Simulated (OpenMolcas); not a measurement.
# Pt⁴⁺ among point charges: CASSCF and CASPT2 levels and susceptibility, part 2 of 2

How does a field of 5 point charges split the states of Pt⁴⁺, and what χT follows?

OpenMolcas 26.06; ANO-RCC-VDZP, DKH2, active space 6 electrons in 5 orbitals (5d), orbitals: per spin and parity. Surroundings: 5 point charges of -1.6 e arranged as a trigonal bipyramid (D3h), 2.24 Å from the ion, with the axial distance 2.598 Å. Earlier steps stand in the parts before.

## 7. CASPT2: IPEA 0.25, imaginary shift 0.1 (closed shells correlated: 4f 5s 5p)

a.inp reads:

```
>>> COPY JOB001 $Project.JobIph
&CASPT2
Multistate=5 1 2 3 4 5
NoMult
Frozen=23
IPEA=0.25
Imaginary=0.1
MaxIter=60
WThr=0.0 0.3 0.05
PrWF=0.5
NoMix
>>> COPY JOB002 $Project.JobIph
&CASPT2
Multistate=45 1 2 3 4 5 6 7 8 9 10 11 12 13 14 15 16 17 18 19 20 21 22
23 24 25 26 27 28 29 30 31 32 33 34 35 36 37 38 39 40 41 42 43 44 45
NoMult
Frozen=23
IPEA=0.25
Imaginary=0.1
MaxIter=60
WThr=0.0 0.3 0.05
PrWF=0.5
NoMix
>>> COPY JOB003 $Project.JobIph
&CASPT2
Multistate=50 1 2 3 4 5 6 7 8 9 10 11 12 13 14 15 16 17 18 19 20 21 22
23 24 25 26 27 28 29 30 31 32 33 34 35 36 37 38 39 40 41 42 43 44 45 46
47 48 49 50
NoMult
Frozen=23
IPEA=0.25
Imaginary=0.1
MaxIter=60
WThr=0.0 0.3 0.05
PrWF=0.5
NoMix
```

Started as:

```sh
$ OMP_NUM_THREADS=1 MOLCAS_MEM=1689 MOLCAS_PROJECT=a pymolcas a.inp > a.log
```

The log of the run:

```text
Orbital specifications:
      -----------------------

      Symmetry species                           1
                                                 a
      Frozen orbitals                           23
      Inactive orbitals                         11
      Active orbitals                            5
      Secondary orbitals                        20
      Deleted orbitals                           0
      Number of basis functions                 59
Type of calculation                        SS-CASPT2
      Fock operator                              state-specific
      IPEA shift                                 0.25
      Real shift                                 0.00
      Imaginary shift                            0.10
      The input orbitals will be transformed to quasi-canonical
Reference energy:      -18399.5082061578
      E2 (Non-variational):      -0.2640262578
      Shift correction:          -0.0001083472
      E2 (Variational):          -0.2641346050
      Total energy:          -18399.7723407629
      Residual norm:              0.0000001084
      Reference weight:           0.95356
      Contributions to the CASPT2 correlation energy
      Active & Virtual Only:         -0.0675352778
      One Inactive Excited:          -0.1116754034
      Two Inactive Excited:          -0.0848155765
Reference energy:      -18399.5082061575
      E2 (Non-variational):      -0.2640261694
      Shift correction:          -0.0001083448
      E2 (Variational):          -0.2641345142
      Total energy:          -18399.7723406717
      Residual norm:              0.0000001086
      Reference weight:           0.95356
      Contributions to the CASPT2 correlation energy
      Active & Virtual Only:         -0.0675351682
      One Inactive Excited:          -0.1116754269
      Two Inactive Excited:          -0.0848155743
::    CASPT2 Root  1     Total energy: -18399.77234076
::    CASPT2 Root  2     Total energy: -18399.77234067
::    CASPT2 Root  3     Total energy: -18399.76227188
::    CASPT2 Root  4     Total energy: -18399.76278221
::    CASPT2 Root  5     Total energy: -18399.76016533
Orbital specifications:
      -----------------------

      Symmetry species                           1
                                                 a
      Frozen orbitals                           23
      Inactive orbitals                         11
      Active orbitals                            5
      Secondary orbitals                        20
      Deleted orbitals                           0
      Number of basis functions                 59
Type of calculation                        SS-CASPT2
      Fock operator                              state-specific
      IPEA shift                                 0.25
      Real shift                                 0.00
      Imaginary shift                            0.10
      The input orbitals will be transformed to quasi-canonical
Reference energy:      -18399.4241546388
      E2 (Non-variational):      -0.2663175547
      Shift correction:          -0.0001000229
      E2 (Variational):          -0.2664175776
      Total energy:          -18399.6905722164
      Residual norm:              0.0000004914
      Reference weight:           0.95389
      Contributions to the CASPT2 correlation energy
      Active & Virtual Only:         -0.0676166538
      One Inactive Excited:          -0.1139725995
      Two Inactive Excited:          -0.0847283014
Reference energy:      -18399.4210891611
      E2 (Non-variational):      -0.2674820650
      Shift correction:          -0.0001035014
      E2 (Variational):          -0.2675855665
      Total energy:          -18399.6886747275
      Residual norm:              0.0000006041
      Reference weight:           0.95312
      Contributions to the CASPT2 correlation energy
      Active & Virtual Only:         -0.0665577373
      One Inactive Excited:          -0.1182198898
      Two Inactive Excited:          -0.0827044379
::    CASPT2 Root  1     Total energy: -18399.69057222
::    CASPT2 Root  2     Total energy: -18399.68867473
::    CASPT2 Root  3     Total energy: -18399.68867491
::    CASPT2 Root  4     Total energy: -18399.68639018
::    CASPT2 Root  5     Total energy: -18399.68639743
::    CASPT2 Root  6     Total energy: -18399.68289034
::    CASPT2 Root  7     Total energy: -18399.68286086
::    CASPT2 Root  8     Total energy: -18399.68380653
::    CASPT2 Root  9     Total energy: -18399.68375113
::    CASPT2 Root 10     Total energy: -18399.67743750
::    CASPT2 Root 11     Total energy: -18399.67737752
::    CASPT2 Root 12     Total energy: -18399.68395236
::    CASPT2 Root 13     Total energy: -18399.68395223
::    CASPT2 Root 14     Total energy: -18399.67719858
::    CASPT2 Root 15     Total energy: -18399.67466632
::    CASPT2 Root 16     Total energy: -18399.67466652
::    CASPT2 Root 17     Total energy: -18399.67340502
::    CASPT2 Root 18     Total energy: -18399.67343892
::    CASPT2 Root 19     Total energy: -18399.67233192
::    CASPT2 Root 20     Total energy: -18399.67234013
::    CASPT2 Root 21     Total energy: -18399.67316075
::    CASPT2 Root 22     Total energy: -18399.66611727
::    CASPT2 Root 23     Total energy: -18399.66603853
::    CASPT2 Root 24     Total energy: -18399.66635249
::    CASPT2 Root 25     Total energy: -18399.66623360
::    CASPT2 Root 26     Total energy: -18399.66022995
::    CASPT2 Root 27     Total energy: -18399.66046812
::    CASPT2 Root 28     Total energy: -18399.66044563
::    CASPT2 Root 29     Total energy: -18399.65714495
::    CASPT2 Root 30     Total energy: -18399.65714490
Orbital specifications:
      -----------------------

      Symmetry species                           1
                                                 a
      Frozen orbitals                           23
      Inactive orbitals                         11
      Active orbitals                            5
      Secondary orbitals                        20
      Deleted orbitals                           0
      Number of basis functions                 59
Type of calculation                        SS-CASPT2
      Fock operator                              state-specific
      IPEA shift                                 0.25
      Real shift                                 0.00
      Imaginary shift                            0.10
      The input orbitals will be transformed to quasi-canonical
Reference energy:      -18399.3836238565
      E2 (Non-variational):      -0.2678375811
      Shift correction:          -0.0001020503
      E2 (Variational):          -0.2679396314
      Total energy:          -18399.6515634879
      Residual norm:              0.0000003511
      Reference weight:           0.95339
      Contributions to the CASPT2 correlation energy
      Active & Virtual Only:         -0.0672895611
      One Inactive Excited:          -0.1170459705
      Two Inactive Excited:          -0.0835020495
Reference energy:      -18399.3836238565
      E2 (Non-variational):      -0.2679292796
      Shift correction:          -0.0001021805
      E2 (Variational):          -0.2680314601
      Total energy:          -18399.6516553166
      Residual norm:              0.0000003513
      Reference weight:           0.95336
      Contributions to the CASPT2 correlation energy
      Active & Virtual Only:         -0.0672908914
      One Inactive Excited:          -0.1171366119
      Two Inactive Excited:          -0.0835017763
::    CASPT2 Root  1     Total energy: -18399.65156349
::    CASPT2 Root  2     Total energy: -18399.65165532
::    CASPT2 Root  3     Total energy: -18399.64652260
::    CASPT2 Root  4     Total energy: -18399.64652247
::    CASPT2 Root  5     Total energy: -18399.64571451
::    CASPT2 Root  6     Total energy: -18399.64564654
::    CASPT2 Root  7     Total energy: -18399.64778037
::    CASPT2 Root  8     Total energy: -18399.63882089
::    CASPT2 Root  9     Total energy: -18399.63877878
::    CASPT2 Root 10     Total energy: -18399.64260158
::    CASPT2 Root 11     Total energy: -18399.64260021
::    CASPT2 Root 12     Total energy: -18399.63554272
::    CASPT2 Root 13     Total energy: -18399.63572524
::    CASPT2 Root 14     Total energy: -18399.63466645
::    CASPT2 Root 15     Total energy: -18399.63466636
::    CASPT2 Root 16     Total energy: -18399.63106380
::    CASPT2 Root 17     Total energy: -18399.63537745
::    CASPT2 Root 18     Total energy: -18399.63544068
::    CASPT2 Root 19     Total energy: -18399.63391123
::    CASPT2 Root 20     Total energy: -18399.63418142
::    CASPT2 Root 21     Total energy: -18399.62828597
::    CASPT2 Root 22     Total energy: -18399.62820574
::    CASPT2 Root 23     Total energy: -18399.62061294
::    CASPT2 Root 24     Total energy: -18399.61776850
::    CASPT2 Root 25     Total energy: -18399.61776818
::    CASPT2 Root 26     Total energy: -18399.61428816
::    CASPT2 Root 27     Total energy: -18399.61423221
::    CASPT2 Root 28     Total energy: -18399.60351995
::    CASPT2 Root 29     Total energy: -18399.59008423
::    CASPT2 Root 30     Total energy: -18399.59003017
```

This run took 23 s in all on 1 thread of Arm Neoverse V1, shared host.

SS-CASPT2: lowest energy less the reference's lowest, -0.2641 hartree; reference weights 0.944 to 0.954.

Spin-free states, with their symmetry labels:

```tsv
state	degeneracy	E (cm-1)	free-ion L (%)
5E	2	0	D (100)
5E	2	2154	D (100)
5A1	1	2672	D (100)
3A2	1	17946	H (73)
3E	2	18363	H (100)
3E	2	18863	H (93)
3E	2	19399	P (67)
3A2	1	19431	H (73)
3A1	1	19443	H (74)
3E	2	19635	H (88)
3E	2	20835	H (100)
3A2	1	20881	P (38)
3E	2	21437	F (54)
3A2	1	21706	G (53)
3A1	1	21714	G (56)
3A2	1	21767	P (52)
3E	2	21948	F (68)
3E	2	23275	G (68)
3A2	1	23313	G (46)
3A1	1	23331	G (44)
3E	2	24556	G (100)
3A1	1	24605	G (100)
3E	2	25283	G (67)
1E	2	26497	I (76)
```

With spin-orbit coupling:

```csv
E (cm-1),Degeneracy,Label,2S+1,g
0,2,E,5,0.00 0.00 5.75
60,1,A1,5,
69,2,E,5,0.00 0.00 2.75
280,1,A1,5,
280,1,A2,5,
1000,2,E,5,0.00 0.00 11.45
6410,2,E,5,0.00 0.00 4.01
7140,2,E,5,0.00 0.00 5.51
7720,1,A1,5,
7820,1,A2,5,
8670,1,A1,5,
8670,1,A2,5,
9030,2,E,5,0.00 0.00 2.01
9810,2,E,5,0.00 0.00 6.11
12340,2,E,5,0.00 0.00 2.89
12460,1,A1,5,
12840,1,A2,5,
17320,1,A1,3,
17900,2,E,3,0.00 0.00 1.92
18080,2,E,3,0.00 0.00 8.58
18560,2,E,3,0.00 0.00 4.00
19530,1,A1,3,
19540,1,A2,3,
22980,2,,3,0.00 0.00 13.70
```

Powder χT (cm³ K/mol): 1.14 at 2 K, 1.31 at 5 K, 1.58 at 10 K, 2.15 at 20 K, 3.50 at 50 K, 4.34 at 100 K, 4.64 at 150 K, 4.78 at 200 K, 4.85 at 250 K, 4.90 at 300 K.

## 8. The methods side by side

A. CASSCF
B. SS-CASPT2, IPEA 0.25, imaginary shift 0.1 (closed shells correlated: 4f 5s 5p)

```tsv
method	ground state	first state of that spin (cm-1)	first gap with spin-orbit (cm-1)	χT at 300 K
A	5E	5E 2125	32.4	5.02
B	5E	5E 2154	59.9	4.90
```

## 9. Summary of results

What follows sums up all 2 parts.

```
                                            quantity                                                                           value
                                              method  SS-CASPT2, IPEA 0.25, imaginary shift 0.1 (closed shells correlated: 4f 5s 5p)
                              spin-free ground state                                                  5E, 2-fold in its orbital part
first state of the same spin within the active space                                                                 5E at 2150 cm⁻¹
                                        lowest level                                                  2-fold E, g = 0.00, 0.00, 5.75
                                          next level                                                                       59.9 cm⁻¹
                                         χT at 300 K                                                                  4.90 cm³ K/mol
                           effective moment at 300 K                                                                         6.26 μB
```

Cost by method:

```tsv
method	time of its own steps	time with the reference
A. CASSCF	31 s	31 s
B. SS-CASPT2, IPEA 0.25, imaginary shift 0.1, +4f 5s 5p	23 s	54 s
```

Times are of one thread on a shared host.

The spin-free ground state (5E) comes to 100 % from free-ion D terms and keeps the highest spin of the shell. χT at 300 K is 4.90, against 3.01 cm³ K/mol for the spin alone, so orbital moment adds to it. An active space of the d shell alone favours high spin; real ions in strong fields can be low spin. CASPT2 does not keep the components of a term degenerate, and the means are used. The field of point charges can differ much from that of real complexes. With metal d orbitals alone active, the gaps between spin states are rough; where two lie within a few thousand cm-1, their order is open. This is an electrostatic model: the charges have no orbitals.
